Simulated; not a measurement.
# H4SO: from a guess to a relaxed structure, part 2 of 3

Aim: relax a trial structure of H4SO and see where it ends.

DFT PBE+D3(BJ), scalar-relativistic, plane waves, PAW. The steps go on from the part before.

## 4. Rough relaxation on the coarse mesh

The input, input.yaml:

```yaml
crystal:
  lattice:
    - [3.25714709, 0.0, 0.0]
    - [0.0, 3.25714709, 0.0]
    - [0.0, 0.0, 4.85908828]
  atoms:
    - { symbol: H, position: [0.0, 0.5, 0.76447999] }
    - { symbol: H, position: [0.5, 0.0, 0.76447999] }
    - { symbol: H, position: [0.0, 0.5, 0.23552001] }
    - { symbol: H, position: [0.5, 0.0, 0.23552001] }
    - { symbol: S, position: [0.0, 0.0, 0.0] }
    - { symbol: O, position: [0.5, 0.5, 0.5] }
basis:
  ecutwfc: 420
kpoints:
  mp_grid: { grid: [6, 6, 4] }
hamiltonian:
  xc: pbe
  dispersion: d3bj
scf:
  occupations: { method: gaussian, width: 0.1 }
  lower_state_search: "off"
output:
  forces: true
  stress: true
  eigenvalues: true
relax:
  adjacent_minimum: "off"
  f_tol: 0.04
  max_steps: 70
  cell: { stress_tol: 0.4 }
```

Launch:

```sh
dft run input.yaml --threads 1 --pin off --max-ram 2560MiB --backend cpu --events-out ev --progress --plain --runs-dir out
```

What it wrote:

```text
Warning: RAYON_NUM_THREADS=1 ignored (pool sized by the plan → 1); use --threads N
Engine: dft, x86_64-unknown-linux-gnu
Pseudopotentials: kind: paw
Pseudopotential: H, paw, valence charge 1, recommended cutoff 420 eV (normal), H.paw
Pseudopotential: S, paw, valence charge 6, recommended cutoff 420 eV (normal), S.paw
Pseudopotential: O, paw, valence charge 6, recommended cutoff 420 eV (normal), O.paw
Functional definition: PBE
  parameter kappa = 0.804
  parameter beta = 0.06672455060314922
  exchange = pbe_x(kappa = kappa, mu = beta*pi^2/3)
  correlation = pbe_c(beta = beta)
Crystal: 6 atoms, lattice volume = 51.550 Å³
Basis set: ecut = 420 eV, 1025 PW (Γ), exchange–correlation on 48×48×72 points (8 copies of the dense FFT grid, shifted against one another)
Bands: 14, of which v1, the nominal top of the filled ones, is band 8 counted from 1 (7 counted from 0)
Symmetry: 16 space group operations
Space group: P4/mmm (ITA 123), of the structure as read, at distance tolerance 3.7e-5 Å
k-points: 30 of 144
Non-local potential: H, projectors of the file, l = 0: 2, l = 1: 1
Non-local potential: S, projectors of the file, l = 0: 2, l = 1: 2, l = 2: 2
Non-local potential: O, projectors of the file, l = 0: 2, l = 1: 2, l = 2: 1
PAW form: soft (Blöchl's): semilocal exchange-correlation on the pseudo side does not see the compensation charge
PAW one-centre angular grid: H, 110 points (default); XC on 64 Gauss nodes
PAW one-centre angular grid: S, 110 points (default); XC on 64 Gauss nodes
PAW one-centre angular grid: O, 110 points (default); XC on 64 Gauss nodes
Initial density: superposition of atomic densities (neutral atoms: chi_scale 0, normalization atom), corrected by the library's trained network
Initial wavefunctions: pseudopotential atomic-orbital guess
Functional: x = pbe(κ = 0.804, μ = 0.2195149727645171), c = pbe(β = 0.06672455060314922)
SCF iter   1: F=—  HF=-1525.678118 eV  |F-HF|=—  |Δ(HF+E_count)|=         —  Δρ=4.47e-3  dr2=1.21e-2  ethr=1.77e-3  ⟨swp⟩=5.5  Hψ=2440  notcnv=0
preconditioner: auto → none  [metal: Δε(μ)=0.074 eV  Ē_g=11.103 eV  σ=0.100 eV  W_gap=0.39  n_scr=6 (ndim 8)  ℏωp=20.7 eV  f_vac=0.005  D(μ)=1.31/eV (n_scr^D=6)  sad-step TF]
SCF iter   2: F=—  HF=-1525.681320 eV  |F-HF|=—  |Δ(HF+E_count)|=   3.20e-3  Δρ=2.83e-3  dr2=5.26e-3  ethr=7.58e-5  ⟨swp⟩=1.0  Hψ=660  notcnv=0
SCF iter   3: F=—  HF=-1525.682872 eV  |F-HF|=—  |Δ(HF+E_count)|=   1.55e-3  Δρ=1.07e-3  dr2=7.70e-4  ethr=3.29e-5  ⟨swp⟩=2.3  Hψ=562  notcnv=0
SCF iter   4: F=—  HF=-1525.682759 eV  |F-HF|=—  |Δ(HF+E_count)|=   1.13e-4  Δρ=6.03e-4  dr2=2.05e-4  ethr=4.81e-6  ⟨swp⟩=1.0  Hψ=378  notcnv=0
SCF iter   5: F=—  HF=-1525.682786 eV  |F-HF|=—  |Δ(HF+E_count)|=   2.74e-5  Δρ=6.10e-5  dr2=1.17e-6  ethr=1.28e-6  ⟨swp⟩=2.6  Hψ=591  notcnv=0
SCF iter   6: F=—  HF=-1525.682853 eV  |F-HF|=—  |Δ(HF+E_count)|=   6.64e-5  Δρ=1.08e-5  dr2=6.40e-8  ethr=6.25e-10  ⟨swp⟩=6.3  Hψ=2073  notcnv=0
SCF iter   7: F=-1525.682853 eV  HF=-1525.682853 eV  |F-HF|=2.23e-10  |Δ(HF+E_count)|=   3.64e-8  Δρ=1.11e-6  dr2=5.33e-10  ethr=4.00e-10  ⟨swp⟩=3.2  Hψ=1622  notcnv=0
SCF 1 converged in 7 iterations: F = -1525.682853 eV  dr2 = 5.33e-10
relax step   1: F+E_penalty+E_count = -1525.68285268 eV  Δ(F+E_penalty+E_count) = +0.000e0 eV  max|allowed force component| = 2.500e-1 eV/Å  Δτ_max = 0.0000 Å  P = -19.843 GPa  Ω = 51.550 Å³  (7 SCF iters, dr2 threshold 1.00e-7 eV, accepted)
Crystal: 6 atoms, lattice volume = 46.262 Å³
Basis set: ecut = 420 eV, 919 PW (Γ), exchange–correlation on 48×48×72 points (8 copies of the dense FFT grid, shifted against one another)
Initial density: handed on by an earlier stage of this run
Initial wavefunctions: those handed on with the density
iter 1 solved again at ethr=6.77e-5 eV; its pass at ethr=3.10e-3 eV (dr2=1.08e-2 eV) is discarded
SCF iter   1: F=—  HF=-1526.373924 eV  |F-HF|=—  |Δ(HF+E_count)|=         —  Δρ=4.59e-3  dr2=1.17e-2  ethr=6.77e-5  ⟨swp⟩=1.0  Hψ=2942  notcnv=0
preconditioner: auto → none  [metal: Δε(μ)=0.030 eV  Ē_g=11.720 eV  σ=0.100 eV  W_gap=0.17  n_scr=6 (ndim 8)  ℏωp=21.8 eV  f_vac=0.000  D(μ)=1.61/eV (n_scr^D=14)]
SCF iter   2: F=—  HF=-1526.372990 eV  |F-HF|=—  |Δ(HF+E_count)|=   9.35e-4  Δρ=2.00e-3  dr2=2.13e-3  ethr=6.77e-5  ⟨swp⟩=1.1  Hψ=441  notcnv=0
SCF iter   3: F=—  HF=-1526.373375 eV  |F-HF|=—  |Δ(HF+E_count)|=   3.86e-4  Δρ=3.03e-4  dr2=4.17e-5  ethr=1.33e-5  ⟨swp⟩=2.2  Hψ=669  notcnv=0
SCF iter   4: F=—  HF=-1526.373426 eV  |F-HF|=—  |Δ(HF+E_count)|=   5.12e-5  Δρ=7.88e-5  dr2=2.67e-6  ethr=2.61e-7  ⟨swp⟩=2.7  Hψ=677  notcnv=0
iter 5 did not close the SCF: its close was put off for the readings that it lacked (scf_convergence_deferred on its scf_iter line)
SCF iter   5: F=-1526.373427 eV  HF=-1526.373427 eV  |F-HF|=2.40e-8  |Δ(HF+E_count)|=   7.81e-7  Δρ=1.71e-5  dr2=1.08e-7  ethr=1.67e-8  ⟨swp⟩=2.7  Hψ=624  notcnv=0
SCF iter   6: F=-1526.373427 eV  HF=-1526.373427 eV  |F-HF|=1.72e-9  |Δ(HF+E_count)|=   2.12e-8  Δρ=3.64e-6  dr2=4.55e-9  ethr=6.73e-10  ⟨swp⟩=2.0  Hψ=1278  notcnv=0
SCF 2 converged in 6 iterations: F = -1526.373427 eV  dr2 = 4.55e-9
relax step   2: F+E_penalty+E_count = -1526.37342728 eV  Δ(F+E_penalty+E_count) = -6.906e-1 eV  max|allowed force component| = 3.870e-1 eV/Å  Δτ_max = 0.0295 Å  P = -16.088 GPa  Ω = 46.262 Å³  energy of the carried Pulay correction = +1.252e-2 eV  (6 SCF iters, dr2 threshold 6.00e-7 eV, accepted)
Crystal: 6 atoms, lattice volume = 41.468 Å³
Basis set: ecut = 420 eV, 807 PW (Γ), exchange–correlation on 48×48×72 points (8 copies of the dense FFT grid, shifted against one another)
iter 1 solved again at ethr=1.31e-4 eV; its pass at ethr=3.10e-3 eV (dr2=2.10e-2 eV) is discarded
SCF iter   1: F=—  HF=-1526.914448 eV  |F-HF|=—  |Δ(HF+E_count)|=         —  Δρ=6.11e-3  dr2=2.17e-2  ethr=1.31e-4  ⟨swp⟩=1.1  Hψ=2999  notcnv=0
preconditioner: auto → none  [metal: Δε(μ)=0.026 eV  Ē_g=12.404 eV  σ=0.100 eV  W_gap=0.15  n_scr=6 (ndim 8)  ℏωp=23.1 eV  f_vac=0.000  D(μ)=1.84/eV (n_scr^D=14)]
SCF iter   2: F=—  HF=-1526.911288 eV  |F-HF|=—  |Δ(HF+E_count)|=   3.16e-3  Δρ=2.69e-3  dr2=4.17e-3  ethr=1.31e-4  ⟨swp⟩=1.0  Hψ=423  notcnv=0
SCF iter   3: F=—  HF=-1526.911216 eV  |F-HF|=—  |Δ(HF+E_count)|=   7.19e-5  Δρ=4.74e-4  dr2=1.02e-4  ethr=2.61e-5  ⟨swp⟩=2.1  Hψ=650  notcnv=0
SCF iter   4: F=—  HF=-1526.911231 eV  |F-HF|=—  |Δ(HF+E_count)|=   1.50e-5  Δρ=1.76e-4  dr2=1.11e-5  ethr=6.35e-7  ⟨swp⟩=2.6  Hψ=664  notcnv=0
iter 5 did not close the SCF: its close was put off for the readings that it lacked (scf_convergence_deferred on its scf_iter line)
SCF iter   5: F=-1526.911231 eV  HF=-1526.911231 eV  |F-HF|=1.39e-7  |Δ(HF+E_count)|=   2.80e-7  Δρ=2.69e-5  dr2=2.80e-7  ethr=6.95e-8  ⟨swp⟩=2.5  Hψ=650  notcnv=0
SCF iter   6: F=-1526.911231 eV  HF=-1526.911231 eV  |F-HF|=7.25e-9  |Δ(HF+E_count)|=   3.67e-8  Δρ=5.68e-6  dr2=1.26e-8  ethr=1.75e-9  ⟨swp⟩=2.2  Hψ=1413  notcnv=0
SCF 3 converged in 6 iterations: F = -1526.911231 eV  dr2 = 1.26e-8
relax step   3: F+E_penalty+E_count = -1526.91123099 eV  Δ(F+E_penalty+E_count) = -5.378e-1 eV  max|allowed force component| = 3.572e-1 eV/Å  Δτ_max = 0.0565 Å  P = -10.801 GPa  Ω = 41.468 Å³  energy of the carried Pulay correction = +2.511e-2 eV  (6 SCF iters, dr2 threshold 6.00e-7 eV, accepted)
Crystal: 6 atoms, lattice volume = 36.731 Å³
Basis set: ecut = 420 eV, 697 PW (Γ), exchange–correlation on 48×48×72 points (8 copies of the dense FFT grid, shifted against one another)
iter 1 solved again at ethr=4.13e-4 eV; its pass at ethr=3.10e-3 eV (dr2=6.62e-2 eV) is discarded
SCF iter   1: F=—  HF=-1527.209243 eV  |F-HF|=—  |Δ(HF+E_count)|=         —  Δρ=9.83e-3  dr2=6.70e-2  ethr=4.13e-4  ⟨swp⟩=1.0  Hψ=2993  notcnv=0
preconditioner: auto → none  [metal: Δε(μ)=0.012 eV  Ē_g=13.231 eV  σ=0.100 eV  W_gap=0.07  n_scr=6 (ndim 8)  ℏωp=24.5 eV  f_vac=0.000  D(μ)=1.77/eV (n_scr^D=14)]
SCF iter   2: F=—  HF=-1527.194887 eV  |F-HF|=—  |Δ(HF+E_count)|=   1.44e-2  Δρ=4.34e-3  dr2=1.21e-2  ethr=4.13e-4  ⟨swp⟩=1.0  Hψ=421  notcnv=0
SCF iter   3: F=—  HF=-1527.193052 eV  |F-HF|=—  |Δ(HF+E_count)|=   1.84e-3  Δρ=7.97e-4  dr2=1.88e-4  ethr=7.53e-5  ⟨swp⟩=2.3  Hψ=597  notcnv=0
SCF iter   4: F=—  HF=-1527.193069 eV  |F-HF|=—  |Δ(HF+E_count)|=   1.77e-5  Δρ=1.87e-4  dr2=1.13e-5  ethr=1.18e-6  ⟨swp⟩=2.1  Hψ=666  notcnv=0
SCF iter   5: F=—  HF=-1527.193071 eV  |F-HF|=—  |Δ(HF+E_count)|=   2.05e-6  Δρ=4.53e-5  dr2=7.85e-7  ethr=7.06e-8  ⟨swp⟩=1.8  Hψ=543  notcnv=0
SCF iter   6: F=-1527.193072 eV  HF=-1527.193072 eV  |F-HF|=2.25e-9  |Δ(HF+E_count)|=   1.54e-7  Δρ=5.65e-6  dr2=1.02e-8  ethr=3.75e-9  ⟨swp⟩=5.4  Hψ=1868  notcnv=0
SCF 4 converged in 6 iterations: F = -1527.193072 eV  dr2 = 1.02e-8
relax step   4: F+E_penalty+E_count = -1527.19307158 eV  Δ(F+E_penalty+E_count) = -2.818e-1 eV  max|allowed force component| = 1.575e-2 eV/Å  Δτ_max = 0.0837 Å  P = -1.435 GPa  Ω = 36.731 Å³  energy of the carried Pulay correction = +3.890e-2 eV  (6 SCF iters, dr2 threshold 6.00e-7 eV, accepted)
Crystal: 6 atoms, lattice volume = 36.108 Å³
Basis set: ecut = 420 eV, 681 PW (Γ), exchange–correlation on 48×48×72 points (8 copies of the dense FFT grid, shifted against one another)
iter 1 solved again at ethr=4.29e-6 eV; its pass at ethr=3.10e-3 eV (dr2=6.86e-4 eV) is discarded
SCF iter   1: F=—  HF=-1527.197804 eV  |F-HF|=—  |Δ(HF+E_count)|=         —  Δρ=1.19e-3  dr2=6.33e-4  ethr=4.29e-6  ⟨swp⟩=2.2  Hψ=2571  notcnv=0
preconditioner: auto → none  [metal: Δε(μ)=0.031 eV  Ē_g=13.376 eV  σ=0.100 eV  W_gap=0.18  n_scr=6 (ndim 8)  ℏωp=24.7 eV  f_vac=0.000  D(μ)=1.98/eV (n_scr^D=20)]
SCF iter   2: F=—  HF=-1527.197714 eV  |F-HF|=—  |Δ(HF+E_count)|=   8.94e-5  Δρ=5.48e-4  dr2=1.33e-4  ethr=3.96e-6  ⟨swp⟩=1.0  Hψ=420  notcnv=0
SCF iter   3: F=—  HF=-1527.197698 eV  |F-HF|=—  |Δ(HF+E_count)|=   1.64e-5  Δρ=5.16e-5  dr2=1.05e-6  ethr=8.31e-7  ⟨swp⟩=2.0  Hψ=657  notcnv=0
iter 4 did not close the SCF: its close was put off for the readings that it lacked (scf_convergence_deferred on its scf_iter line)
SCF iter   4: F=-1527.197698 eV  HF=-1527.197698 eV  |F-HF|=2.40e-8  |Δ(HF+E_count)|=   5.56e-7  Δρ=1.09e-5  dr2=2.92e-8  ethr=6.55e-9  ⟨swp⟩=2.8  Hψ=690  notcnv=0
iter 5 did not close the SCF: its close was put off for the readings that it lacked (scf_convergence_deferred on its scf_iter line)
SCF iter   5: F=-1527.197698 eV  HF=-1527.197698 eV  |F-HF|=3.82e-10  |Δ(HF+E_count)|=   3.15e-8  Δρ=2.64e-6  dr2=2.14e-9  ethr=1.82e-10  ⟨swp⟩=2.5  Hψ=659  notcnv=0
SCF iter   6: F=-1527.197698 eV  HF=-1527.197698 eV  |F-HF|=3.00e-11  |Δ(HF+E_count)|=  4.48e-10  Δρ=4.60e-7  dr2=6.05e-11  ethr=1.34e-11  ⟨swp⟩=1.1  Hψ=1223  notcnv=0
SCF 5 converged in 6 iterations: F = -1527.197698 eV  dr2 = 6.05e-11
relax step   5: F+E_penalty+E_count = -1527.19769841 eV  Δ(F+E_penalty+E_count) = -4.627e-3 eV  max|allowed force component| = 2.364e-2 eV/Å  Δτ_max = 0.0041 Å  P = +0.123 GPa  Ω = 36.108 Å³  energy of the carried Pulay correction = +4.082e-2 eV  (6 SCF iters, dr2 threshold 6.00e-7 eV, accepted)
Basis set: ecut = 420 eV, 681 PW (Γ), exchange–correlation on 40×40×60 points (8 copies of the dense FFT grid, shifted against one another)
Initial wavefunctions: pseudopotential atomic-orbital guess (no wavefunctions were taken with the density)
iter 1 solved again at ethr=1.77e-6 eV; its pass at ethr=3.10e-3 eV (dr2=2.83e-4 eV) is discarded
SCF iter   1: F=—  HF=-1527.185520 eV  |F-HF|=—  |Δ(HF+E_count)|=         —  Δρ=7.59e-4  dr2=2.65e-5  ethr=1.77e-6  ⟨swp⟩=2.0  Hψ=3320  notcnv=0
preconditioner: auto → none  [metal: Δε(μ)=0.033 eV  Ē_g=13.380 eV  σ=0.100 eV  W_gap=0.18  n_scr=6 (ndim 8)  ℏωp=24.7 eV  f_vac=0.000  D(μ)=2.00/eV (n_scr^D=20)]
SCF iter   2: F=—  HF=-1527.185652 eV  |F-HF|=—  |Δ(HF+E_count)|=   1.32e-4  Δρ=3.68e-4  dr2=5.74e-6  ethr=1.65e-7  ⟨swp⟩=2.2  Hψ=659  notcnv=0
SCF iter   3: F=—  HF=-1527.185688 eV  |F-HF|=—  |Δ(HF+E_count)|=   3.63e-5  Δρ=3.11e-5  dr2=5.16e-8  ethr=3.59e-8  ⟨swp⟩=2.0  Hψ=648  notcnv=0
SCF iter   4: F=—  HF=-1527.185686 eV  |F-HF|=—  |Δ(HF+E_count)|=   1.65e-6  Δρ=2.09e-6  dr2=9.22e-10  ethr=3.23e-10  ⟨swp⟩=2.0  Hψ=645  notcnv=0
iter 5 did not close the SCF: its close was put off for the readings that it lacked (scf_convergence_deferred on its scf_iter line)
SCF iter   5: F=-1527.185686 eV  HF=-1527.185686 eV  |F-HF|=9.09e-13  |Δ(HF+E_count)|=  5.98e-10  Δρ=5.50e-7  dr2=8.34e-11  ethr=5.76e-12  ⟨swp⟩=2.2  Hψ=644  notcnv=0
SCF iter   6: F=-1527.185686 eV  HF=-1527.185686 eV  |F-HF|=4.55e-13  |Δ(HF+E_count)|=  4.18e-11  Δρ=5.09e-8  dr2=8.14e-13  ethr=1.00e-12  ⟨swp⟩=2.0  Hψ=1144  notcnv=0
SCF 6 converged in 6 iterations: F = -1527.185686 eV  dr2 = 8.14e-13
relax step   6: F+E_penalty+E_count = -1527.18568639 eV  Δ(F+E_penalty+E_count) = +1.201e-2 eV  max|allowed force component| = 2.288e-2 eV/Å  Δτ_max = 0.0000 Å  P = -0.309 GPa  Ω = 36.108 Å³  stress off target by 3.38e-1 GPa  SCF on the basis re-selected at this cell (its energy is not comparable with the rows above)  (6 SCF iters)
basis re-selected at this cell: Δ(F+E_penalty+E_count) = +1.201e-2 eV, ΔP = -0.432 GPa vs the last step (what re-selecting the basis moved, of the pressure what is left beyond the Pulay correction that the steps carried, after the strain that the cell walked since its last selection, with what the two solves' SCF thresholds leave and, on support functions, any second-order correction that the steps lacked; it is no measure of the basis error at this ecutwfc). The dense FFT grid was sized anew with the basis: this SCF ran on 20×20×30 points, the steps before it on 24×24×36, so part of this shift can come from that change (see relax.cell in the input reference). This SCF's stress stands 3.38e-1 GPa from its target on what of the cell is left free (relax.cell.stress_tol is 4.00e-1 GPa) and its largest allowed force component is 2.29e-2 eV/Å (relax.f_tol is 4.00e-2 eV/Å): within both
SCF converged after 6 iterations
Free energy (F): -1527.185686 eV
Harris-Foulkes:  -1527.185686 eV  (|F-HF|=4.55e-13)
Internal energy: -1527.175698 eV  (E = F + TS)
E sigma→0 (E₀):  -1527.180692 eV
Entropy (-TS):   -0.009988 eV (-1.665 meV/atom)
Fermi energy:    6.560666 eV
--- Per-component energies (eV) ---
  E_band       = -13.376121
  E_kinetic    = 326.935868
  E_local      = -436.326478  (includes V_loc(G=0)·N_el)
  E_nonlocal   = 81.550977
  E_hartree    = 140.364108
  E_xc         = -204.429739
  E_vxc        = -225.374988  (∫ρ·V_xc dr)
  E_paw        = -758.498100  (= ΣΔE_a)
  E_vpaw       = -40.888969  (= ΣTr[D̂ρ^β])
  E_aug_tail   = -0.000749  (compensation charges beyond the density's cutoff)
  E_ewald      = -675.927196
  E_disp       = -0.844390  (pairwise vdW)
  E_smearing   = -0.009988  (= −TS)
  E_closure    = -0.000000  (closes the sum)
  Σ components = -1527.185686   (vs F -1527.185686, Δ=0.00e0)
--- Forces (eV/Å), atoms counted from 1 ---
  atom   1  H      0.00000000     0.00000000     0.02288170
  atom   2  H      0.00000000     0.00000000     0.02288170
  atom   3  H      0.00000000     0.00000000    -0.02288170
  atom   4  H      0.00000000     0.00000000    -0.02288170
  atom   5  S     -0.00000000    -0.00000000     0.00000000
  atom   6  O      0.00000000     0.00000000     0.00000000
  max |Σ_I F_I| component: 6.94e-18 eV/Å
--- Stress (GPa, compression-positive) ---
       -0.338111       0.000000       0.000000
        0.000000      -0.338111       0.000000
        0.000000       0.000000      -0.250771
  P = ⅓ Tr σ = -0.3090 GPa (-3.090 kbar)
--- Band table (eV; the first three rows and the last of 30) ---
  k-point 0: bands = ["-12.8658", "-8.0815", "-2.4606", "3.5071", "3.5071", "4.8846", "5.8575", "6.5209", "6.5209", "7.8499", "10.0504", "12.6164", "16.7239", "17.8377"]
  k-point 1: bands = ["-12.6302", "-8.7889", "-1.5327", "3.6968", "3.6968", "4.1355", "5.3407", "6.1993", "6.1993", "8.8023", "10.0778", "13.2379", "15.9313", "18.0365"]
  k-point 2: bands = ["-12.3238", "-9.4762", "-0.4459", "2.7957", "3.9419", "3.9419", "5.8276", "5.8276", "6.3225", "7.2170", "12.9555", "13.6507", "14.5724", "18.2371"]
  k-point 29: bands = ["-10.9198", "-5.3490", "-1.0599", "-1.0599", "-0.6556", "-0.6556", "2.9072", "3.2884", "9.6143", "9.6143", "12.4424", "14.3270", "14.3270", "18.6425"]
--- Relaxed structure (5 steps of the walk, 5 accepted, 1 SCFs on fresh bases) ---
  F+E_penalty+E_count = -1527.18568639 eV   max|allowed force component| = 2.288e-2 eV/Å   (the final SCF, on the basis selected at the relaxed cell)
  cell:  # Å, volume = 36.1079 Å³
    - [2.965255119031355, 6.742091945853436e-34, 0.0]
    - [6.742091945853436e-34, 2.965255119031355, 0.0]
    - [0.0, 0.0, 4.106556519767765]
  atoms:
    - { symbol: H, position: [3.659975958635351e-35, 0.49999999999999994, 0.728729019348342] }
    - { symbol: H, position: [0.49999999999999994, -4.2465537516377e-37, 0.728729019348342] }
    - { symbol: H, position: [3.48097108661164e-35, 0.49999999999999994, 0.2712709806516578] }
    - { symbol: H, position: [0.49999999999999994, -7.81943325372283e-38, 0.2712709806516578] }
    - { symbol: S, position: [-5.440400761021729e-35, 1.279860775174911e-35, 2.975049666410545e-20] }
    - { symbol: O, position: [0.49999999999999994, 0.49999999999999994, 0.49999999999999994] }
```

It took 19 s on 1 thread of Intel Xeon at 2.50GHz (Skylake/Cascade Lake), shared host; peak memory 0.34 GiB.

The steps of the relaxation:

| step | energy from step 1 (eV/cell) | largest force component (eV/Å) | pressure (GPa) | volume (Å³) |
| --- | --- | --- | --- | --- |
| 1 | 0.0000 | 0.2500 | -19.84 | 51.55 |
| 2 | -0.6906 | 0.3870 | -16.09 | 46.26 |
| 3 | -1.2284 | 0.3572 | -10.80 | 41.47 |
| 4 | -1.5102 | 0.0158 | -1.43 | 36.73 |
| 5 | -1.5148 | 0.0236 | 0.12 | 36.11 |
| 6 | -1.5028 | 0.0229 | -0.31 | 36.11 |

Step 1 is the start. Step 6 repeats the geometry before it on a plane-wave basis chosen anew for that cell, so its energy need not be comparable with the rows above.

|  | before | after | change |
| --- | --- | --- | --- |
| a (Å) | 3.257 | 2.965 | -9.0 % |
| b (Å) | 3.257 | 2.965 | -9.0 % |
| c (Å) | 4.859 | 4.107 | -15.5 % |
| volume (Å³/atom) | 8.59 | 6.02 | -30.0 % |
| shortest distance (Å) | 1.990 | 1.755 | -11.8 % |
| space group (0.01 Å) | P4/mmm | P4/mmm | same |

Forces and stress were held to the start's 16 operations: a distortion of lower symmetry was not tested.

## 5. Spin check on a coarse mesh

The input, input.yaml:

```yaml
crystal:
  lattice:
    - [2.965255119, 0.0, 0.0]
    - [0.0, 2.965255119, 0.0]
    - [0.0, 0.0, 4.1065565198]
  atoms:
    - { symbol: H, position: [0.0, 0.5, 0.7287290193] }
    - { symbol: H, position: [0.5, 0.0, 0.7287290193] }
    - { symbol: H, position: [0.0, 0.5, 0.2712709807] }
    - { symbol: H, position: [0.5, 0.0, 0.2712709807] }
    - { symbol: S, position: [0.0, 0.0, 0.0] }
    - { symbol: O, position: [0.5, 0.5, 0.5], spin: 1.0 }
basis:
  ecutwfc: 420
kpoints:
  mp_grid: { grid: [6, 6, 4] }
hamiltonian:
  xc: pbe
  dispersion: d3bj
scf:
  occupations: { method: gaussian, width: 0.1 }
  lower_state_search: "off"
output:
  forces: true
  stress: true
  eigenvalues: true
  populations: true
magnetization:
  spin_polarized: true
```

Launch:

```sh
dft run input.yaml --threads 1 --pin off --max-ram 2560MiB --backend cpu --events-out ev --progress --plain --runs-dir out
```

What it wrote (excerpt; [...] marks lines left out):

```text
[...]
SCF converged after 24 iterations
Magnetization: 0.1246 μB (8.0623 up, 7.9377 down)
Absolute magnetization: 0.1426 μB (∫|ρ↑−ρ↓|, with the PAW one-centre terms)
Spin contamination: 0.0050 ħ² per cell (⟨S²⟩ above its minimum at these occupations)
[...]
  k-point 0 ↑: bands = ["-12.8767", "-8.1307", "-2.4684", "3.4871", "3.4871", "4.8859", "5.8471", "6.4493", "6.4493", "7.8356", "10.0640", "12.6098", "16.7216", "17.8047", "17.8047"]
[...]
--- Löwdin populations: 6 sites ---
  site symbol       q [e]    m [muB]
     0      H      0.8007    -0.0037
     1      H      0.8007    -0.0037
     2      H      0.8007    -0.0037
     3      H      0.8007    -0.0037
     4      S      5.9873     0.1329
     5      O      6.6542     0.0066
  spilling = 0.009734 (of n_electrons = 16.000000)
```

Wall time 14 s (1 thread of Intel Xeon at 2.50GHz (Skylake/Cascade Lake), shared host); peak memory 0.32 GiB.

Site by site:

```csv
atom,moment in the atom's sphere (μB),Löwdin electrons
H1,0.00,0.80
H2,0.00,0.80
H3,0.00,0.80
H4,0.00,0.80
S5,0.06,5.99
O6,0.01,6.65
```

The Löwdin counts miss 0.16 of the 16 electrons, which the atomic orbitals do not span, so they are no charges.

The same cell is solved with trial moments on O. The largest site moment that stays is 0.06 μB and the cell's total 0.12 μB. The workflow keeps spin only above 0.25 μB on a site, so the next run goes without spin.

(Part 2 of 3 ends here.)
